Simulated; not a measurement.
# HfBiO: one candidate of a structure search, part 2 of 3

The task: take a trial cell of HfBiO to zero force and stress.

DFT PBE, scalar-relativistic, plane waves, PAW. The steps go on from the part before.

## Step 4: Coarse relaxation, continued

The end of the coarse run is made exact in the group found at a tolerance of 0.06 Å and reduced to its primitive cell.

Contents of input.yaml:

```yaml
crystal:
  lattice:
    - [4.510702017, 0.0, 0.0]
    - [-2.2553510085, 3.9063825356, 0.0]
    - [0.0, 0.0, 3.2428652627]
  atoms:
    - { symbol: Hf, position: [0.6666666667, 0.3333333333, 0.5] }
    - { symbol: Bi, position: [0.3333333333, 0.6666666667, 0.0] }
    - { symbol: O, position: [0.0, 0.0, 0.0] }
basis:
  ecutwfc: 420
kpoints:
  mp_grid: { grid: [6, 6, 6] }
hamiltonian:
  xc: pbe
scf:
  occupations: { method: gaussian, width: 0.1 }
  lower_state_search: "off"
output:
  forces: true
  stress: true
  eigenvalues: true
relax:
  adjacent_minimum: "off"
  f_tol: 0.04
  max_steps: 70
  cell: { stress_tol: 0.4 }
```

Command:

```sh
$ dft run input.yaml --threads 1 --pin off --max-ram 2048MiB --backend cpu --events-out ev --progress --plain --runs-dir out
```

The log of the run (excerpt; [...] marks lines left out):

```text
[...]
relax step   6: F+E_penalty+E_count = -28682.73755723 eV  Δ(F+E_penalty+E_count) = -7.961e-4 eV  max|allowed force component| = 4.934e-17 eV/Å  Δτ_max = 0.0000 Å  P = +0.115 GPa  Ω = 56.776 Å³  stress off target by 2.21e-1 GPa  SCF on the basis re-selected at this cell (its energy is not [...]
SCF converged after 6 iterations
Free energy (F): -28682.737557 eV
[...]
E sigma→0 (E₀):  -28682.731684 eV
[...]
  cell:  # Å, volume = 56.7758 Å³
    - [4.613454986124948, -1.5036407736505138e-33, 0.0]
    - [-2.306727493062474, 3.9953692172001896, 0.0]
    - [0.0, 0.0, 3.080207943454421]
  atoms:
    - { symbol: Hf, position: [0.6666666666666666, 0.33333333333333326, 0.49999999999999994] }
    - { symbol: Bi, position: [0.33333333333333326, 0.6666666666666665, 0.0] }
    - { symbol: O, position: [-8.405732446931336e-34, -1.3585476868910429e-33, 0.0] }
```

It took 65 s on 1 thread of Arm Neoverse N1, shared host; peak memory 0.39 GiB.

(Part 2 of 3 ends here.)
